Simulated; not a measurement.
# C₂H₆Cl₂Se₂Zr: single points with varied inputs, part 2 of 2

Gaussian basis; the settings change from run to run. The steps go on from the part before.

**7. RPA/def2-SVPD**

Set apart from the defaults: coordinates scaled by 0.96.

File in.yaml:

```yaml
crystal:
  periodic: [false, false, false]
  atoms:
    - {symbol: C, position_ang: [0.052023, -2.664989, 0.107339]}
    - {symbol: Se, position_ang: [-0.416577, -2.129628, -1.648540]}
    - {symbol: Zr, position_ang: [-0.695888, 0.090917, -0.738985]}
    - {symbol: Cl, position_ang: [-1.971097, 0.081700, 1.121816]}
    - {symbol: Cl, position_ang: [-1.552113, 1.438857, -2.307688]}
    - {symbol: Se, position_ang: [1.536427, 0.842617, -0.158616]}
    - {symbol: C, position_ang: [0.755661, 2.438622, 0.495628]}
    - {symbol: H, position_ang: [0.964133, -3.168636, 0.042716]}
    - {symbol: H, position_ang: [-0.700076, -3.289486, 0.472074]}
    - {symbol: H, position_ang: [0.174762, -1.854686, 0.765008]}
    - {symbol: H, position_ang: [1.212238, 3.239314, 0.005307]}
    - {symbol: H, position_ang: [-0.278377, 2.490204, 0.318474]}
    - {symbol: H, position_ang: [0.918885, 2.485195, 1.525476]}
basis:
  gaussian: {orbitals: def2-SVPD}
hamiltonian: {xc: {name: HF}}
correlation: {method: rpa}
```

Command:

```bash
dft run in.yaml --threads 4 --pin off --events-out ev --progress --plain --max-ram 66560MiB --backend cpu
```

Standard output:

```text
Functional definition: HF
  name "HF"
  cite "Fock, Z. Phys. 61, 126 (1930) doi:10.1007/BF01340294"
  parent pbe
  exchange = exact_x
  correlation = 0
2469 factors; integrals over basis functions are off by at most 1.3e-3 eV
mean field evaluation 1: about -159012.6486 eV, gradient 3.2e1 eV
mean field evaluation 2: about -159012.8721 eV, gradient 3.2e1 eV
mean field evaluation 4: about -159015.9991 eV, gradient 5.6e0 eV
mean field evaluation 8: about -159016.1197 eV, gradient 3.2e-1 eV
mean field -159016.12058425 eV, -5843.7346464735 hartree, gradient 5.6e-6 eV, S^2 0.000000; 0 other end points of the search recorded, 0 dependent functions left out
30 core orbitals not correlated: weight in the atoms' cores, before any rotation towards them, 1.000 or more for the frozen orbitals, at most 0.000 for the correlated occupied ones
reference -159016.12058425 eV, -5843.7346464735 hartree; 36, 36 occupied and 192, 192 virtual orbitals, 2469 factors
Total energy: -159056.19598087 eV, -5845.2073901352 hartree
```

Wall time 13 s (4 threads of AMD EPYC 7R13, shared host); peak memory 1.2 GiB.

**8. PBE0/def2-TZVP**

This run has D3(BJ) with three-body dispersion, high accuracy.

File in.yaml:

```yaml
crystal:
  periodic: [false, false, false]
  atoms:
    - {symbol: C, position_ang: [0.054191, -2.776030, 0.111811]}
    - {symbol: Se, position_ang: [-0.433935, -2.218363, -1.717229]}
    - {symbol: Zr, position_ang: [-0.724883, 0.094705, -0.769776]}
    - {symbol: Cl, position_ang: [-2.053226, 0.085105, 1.168559]}
    - {symbol: Cl, position_ang: [-1.616785, 1.498809, -2.403842]}
    - {symbol: Se, position_ang: [1.600445, 0.877726, -0.165225]}
    - {symbol: C, position_ang: [0.787147, 2.540231, 0.516279]}
    - {symbol: H, position_ang: [1.004306, -3.300663, 0.044496]}
    - {symbol: H, position_ang: [-0.729246, -3.426548, 0.491744]}
    - {symbol: H, position_ang: [0.182043, -1.931965, 0.796884]}
    - {symbol: H, position_ang: [1.262748, 3.374285, 0.005528]}
    - {symbol: H, position_ang: [-0.289976, 2.593962, 0.331744]}
    - {symbol: H, position_ang: [0.957172, 2.588745, 1.589037]}
basis:
  gaussian: {orbitals: def2-TZVP}
hamiltonian: {xc: {name: PBE0}, dispersion: d3bjatm}
accuracy: high
output: {forces: true}
```

Command:

```bash
dft run in.yaml --threads 4 --pin off --events-out ev --progress --plain --max-ram 66560MiB --backend cuda --devices 0, --max-vram 37GiB
```

Standard output (excerpt; [...] marks lines left out):

```text
Functional definition: PBE0
  name "PBE0"
  cite "Adamo & Barone, J. Chem. Phys. 110, 6158 (1999) doi:10.1063/1.478522"
  cite "Perdew, Burke & Ernzerhof, Phys. Rev. Lett. 77, 3865 (1996) doi:10.1103/PhysRevLett.77.3865"
  parent pbe
[...]
5370 factors; integrals over basis functions are off by at most 2.2e-7 eV
[...]
mean field -159179.06218448 eV, -5849.7226398362 hartree, gradient 3.0e-8 eV, S^2 0.000000; 0 other end points of the search recorded, 0 dependent functions left out
[...]
reference -159179.06218905 eV, -5849.7226400039 hartree; 66, 66 occupied and 242, 242 virtual orbitals, 5370 factors
Total energy: -159179.56489118 eV, -5849.7411139665 hartree
Atom 0 at     0.054191    -2.776030     0.111811 Å, force     0.000764    -0.002588     0.003680 eV/Å
Atom 1 at    -0.433935    -2.218363    -1.717229 Å, force     0.000243    -0.000842     0.001100 eV/Å
[...]
Atom 3 at    -2.053226     0.085105     1.168559 Å, force    -0.000829     0.000031     0.001954 eV/Å
Atom 4 at    -1.616785     1.498809    -2.403842 Å, force    -0.000948     0.002039    -0.000951 eV/Å
Atom 5 at     1.600445     0.877726    -0.165225 Å, force    -0.001284     0.000447     0.000545 eV/Å
Atom 6 at     0.787147     2.540231     0.516279 Å, force    -0.004729     0.006362     0.001312 eV/Å
Atom 7 at     1.004306    -3.300663     0.044496 Å, force    -0.001143     0.003024    -0.001677 eV/Å
Atom 8 at    -0.729246    -3.426548     0.491744 Å, force    -0.000268     0.003134    -0.001949 eV/Å
Atom 9 at     0.182043    -1.931965     0.796884 Å, force    -0.000186     0.000094    -0.001447 eV/Å
Atom 10 at     1.262748     3.374285     0.005528 Å, force    -0.000808    -0.004905     0.000206 eV/Å
Atom 11 at    -0.289976     2.593962     0.331744 Å, force     0.004497    -0.002142    -0.000028 eV/Å
Atom 12 at     0.957172     2.588745     1.589037 Å, force    -0.000261    -0.002775    -0.003094 eV/Å
Dipole moment:     0.233310    -0.069697     0.307445 e Å
```

It took 14 s on 1 × H100 (card shared with other runs) with 4 threads of AMD EPYC 7R13, shared host; peak host memory 1.5 GiB.

Largest force 0.008 eV/Å, dipole 1.88 D.

**9. B3LYP/def2-SVPD**

Set apart from the defaults: charge +1, multiplicity 2, coordinates scaled by 0.96, relativity set to scalar.

File in.yaml:

```yaml
crystal:
  periodic: [false, false, false]
  atoms:
    - {symbol: C, position_ang: [0.052023, -2.664989, 0.107339]}
    - {symbol: Se, position_ang: [-0.416577, -2.129628, -1.648540]}
    - {symbol: Zr, position_ang: [-0.695888, 0.090917, -0.738985]}
    - {symbol: Cl, position_ang: [-1.971097, 0.081700, 1.121816]}
    - {symbol: Cl, position_ang: [-1.552113, 1.438857, -2.307688]}
    - {symbol: Se, position_ang: [1.536427, 0.842617, -0.158616]}
    - {symbol: C, position_ang: [0.755661, 2.438622, 0.495628]}
    - {symbol: H, position_ang: [0.964133, -3.168636, 0.042716]}
    - {symbol: H, position_ang: [-0.700076, -3.289486, 0.472074]}
    - {symbol: H, position_ang: [0.174762, -1.854686, 0.765008]}
    - {symbol: H, position_ang: [1.212238, 3.239314, 0.005307]}
    - {symbol: H, position_ang: [-0.278377, 2.490204, 0.318474]}
    - {symbol: H, position_ang: [0.918885, 2.485195, 1.525476]}
basis:
  gaussian: {orbitals: def2-SVPD}
total_charge: 1
magnetization: {spin_polarized: true, initial_magnetization: 1}
hamiltonian: {xc: {name: B3LYP}, pseudopotentials: {relativity: scalar}}
output: {forces: true}
```

Command:

```bash
dft run in.yaml --threads 4 --pin off --events-out ev --progress --plain --max-ram 66560MiB --backend cpu
```

Standard output (excerpt; [...] marks lines left out):

```text
Functional definition: B3LYP
  name "B3LYP"
  cite "Stephens, Devlin, Chabalowski & Frisch, J. Phys. Chem. 98, 11623 (1994) doi:10.1021/j100096a001"
  cite "Becke, Phys. Rev. A 38, 3098 (1988) doi:10.1103/PhysRevA.38.3098"
  cite "Lee, Yang & Parr, Phys. Rev. B 37, 785 (1988) doi:10.1103/PhysRevB.37.785"
  cite "Vosko, Wilk & Nusair, Can. J. Phys. 58, 1200 (1980) doi:10.1139/p80-159"
[...]
2469 factors; integrals over basis functions are off by at most 1.3e-3 eV
[...]
mean field -160434.87616304 eV, -5895.8729523267 hartree, gradient 7.5e-6 eV, S^2 0.758249; 5 other end points of the search recorded, 0 dependent functions left out
[...]
reference -160434.87653408 eV, -5895.8729659625 hartree; 66, 65 occupied and 192, 193 virtual orbitals, 2469 factors
Total energy: -160434.87653408 eV, -5895.8729659625 hartree
Relativity: scalar
[...]
Atom 3 at    -1.971097     0.081700     1.121816 Å, force    -0.922247    -0.084767     1.401018 eV/Å
Atom 4 at    -1.552113     1.438857    -2.307688 Å, force    -0.549658     1.036854    -1.218757 eV/Å
Atom 5 at     1.536427     0.842617    -0.158616 Å, force     3.465086    -0.420698     0.481168 eV/Å
Atom 6 at     0.755661     2.438622     0.495628 Å, force    -0.045287    -0.350781    -0.672034 eV/Å
Atom 7 at     0.964133    -3.168636     0.042716 Å, force     1.768621    -1.112361    -0.083363 eV/Å
Atom 8 at    -0.700076    -3.289486     0.472074 Å, force    -1.516806    -1.254771     0.841613 eV/Å
Atom 9 at     0.174762    -1.854686     0.765008 Å, force     0.172770     1.433330     1.396595 eV/Å
Atom 10 at     1.212238     3.239314     0.005307 Å, force     0.958651     1.696583    -0.871417 eV/Å
Atom 11 at    -0.278377     2.490204     0.318474 Å, force    -1.867319     0.193158    -0.273442 eV/Å
Atom 12 at     0.918885     2.485195     1.525476 Å, force     0.469215     0.059670     2.110836 eV/Å
Dipole moment:     0.533588     0.013031     0.412681 e Å
```

Wall time 51 s (4 threads of AMD EPYC 7R13, shared host); peak memory 1.8 GiB.

Largest force 3.524 eV/Å, ⟨S²⟩ 0.758.

**10. revPBE/ANO-RCC-VTZP**

Set apart from the defaults: D3(BJ) with three-body dispersion, high accuracy.

File in.yaml:

```yaml
crystal:
  periodic: [false, false, false]
  atoms:
    - {symbol: C, position_ang: [0.054191, -2.776030, 0.111811]}
    - {symbol: Se, position_ang: [-0.433935, -2.218363, -1.717229]}
    - {symbol: Zr, position_ang: [-0.724883, 0.094705, -0.769776]}
    - {symbol: Cl, position_ang: [-2.053226, 0.085105, 1.168559]}
    - {symbol: Cl, position_ang: [-1.616785, 1.498809, -2.403842]}
    - {symbol: Se, position_ang: [1.600445, 0.877726, -0.165225]}
    - {symbol: C, position_ang: [0.787147, 2.540231, 0.516279]}
    - {symbol: H, position_ang: [1.004306, -3.300663, 0.044496]}
    - {symbol: H, position_ang: [-0.729246, -3.426548, 0.491744]}
    - {symbol: H, position_ang: [0.182043, -1.931965, 0.796884]}
    - {symbol: H, position_ang: [1.262748, 3.374285, 0.005528]}
    - {symbol: H, position_ang: [-0.289976, 2.593962, 0.331744]}
    - {symbol: H, position_ang: [0.957172, 2.588745, 1.589037]}
basis:
  gaussian: {orbitals: ANO-RCC-VTZP}
hamiltonian: {xc: {name: revPBE}, dispersion: d3bjatm}
accuracy: high
```

Command:

```bash
dft run in.yaml --threads 4 --pin off --events-out ev --progress --plain --max-ram 66560MiB --backend cuda --devices 0, --max-vram 37GiB
```

Standard output:

```text
Functional definition: revPBE
  name "revPBE"
  cite "Zhang & Yang, Phys. Rev. Lett. 80, 890 (1998) doi:10.1103/PhysRevLett.80.890"
  cite "Perdew, Burke & Ernzerhof, Phys. Rev. Lett. 77, 3865 (1996) doi:10.1103/PhysRevLett.77.3865"
  parameter kappa = 1.245
  parameter beta = 0.06672455060314922
  exchange = pbe_x(kappa = kappa, mu = beta*pi^2/3)
  correlation = pbe_c(beta = beta)
6865 factors; integrals over basis functions are off by at most 4.6e-9 eV
mean field evaluation 1: about -257429.0630 eV, gradient 8.1e1 eV
mean field evaluation 2: about -257394.5080 eV, gradient 1.3e2 eV
mean field evaluation 4: about -257442.1550 eV, gradient 2.8e1 eV
mean field evaluation 8: about -257444.4638 eV, gradient 5.3e-1 eV
mean field evaluation 16: about -257444.4590 eV, gradient 4.8e-4 eV
mean field -257444.45898229 eV, -9460.9093654773 hartree, gradient 1.6e-8 eV, S^2 0.000000; 0 other end points of the search recorded, 0 dependent functions left out
reference -257444.45899208 eV, -9460.9093658372 hartree; 80, 80 occupied and 286, 286 virtual orbitals, 6865 factors
Total energy: -257445.60204178 eV, -9460.9513721387 hartree
Relativity: scalar
```

Wall time 2.1 min (1 × H100 (card shared with other runs) with 4 threads of AMD EPYC 7R13, shared host); peak host memory 2.4 GiB.

**11. The runs in one table**

```
              level  charge  multiplicity               geometry  functions  energy (eV)     time
  B2PLYP/cc-pVTZ-DK       0             1  relaxed, point charge        375  -257418.794     19 s
 PBE0-DH/def2-TZVPD       0             1  relaxed, point charge        374  -159172.797    3.9 s
 wB97M-V/def2-TZVPP       0             1                relaxed        382  -159193.697    7.5 s
  BLYP/ANO-RCC-VTZP      -1             2                relaxed        366  -257469.204     17 s
     RPBE/def2-TZVP       0             1                relaxed        308  -159198.568    9.5 s
      RPA/def2-SVPD       0             1                 scaled        258  -159056.196     13 s
     PBE0/def2-TZVP       0             1                relaxed        308  -159179.565     14 s
    B3LYP/def2-SVPD       1             2                 scaled        258  -160434.877     51 s
revPBE/ANO-RCC-VTZP       0             1                relaxed        366  -257445.602  2.1 min
```

**12. Results**

The summary covers parts 1 to 2.

| quantity | value |
| --- | --- |
| runs | 9 |
| quickest | PBE0-DH/def2-TZVPD, 3.9 s |
| slowest | revPBE/ANO-RCC-VTZP, 2.1 min |
| spread of total energies, same state and geometry | 98266.0 eV |
| dipole, same state and geometry | 1.74 to 1.88 D |

revPBE/ANO-RCC-VTZP took 32 times as long as PBE0-DH/def2-TZVPD. The jobs differ in tasks and options as well as level. Total energies at one charge and spin differ by 98266 eV between levels, so only differences within one level mean anything. Some of these runs are scalar-relativistic and others not, which shifts the totals of all-electron atoms past neon by several eV an atom and more; core potentials, where a basis has them, take the core out of the total altogether. At the PBE0-D4/def2-TZVP geometry and in the same state, the sound runs without point charges leave forces up to 0.50 eV/Å (RPBE/def2-TZVP). At that geometry and state the dipole changes by 8 % between the lowest and highest value.
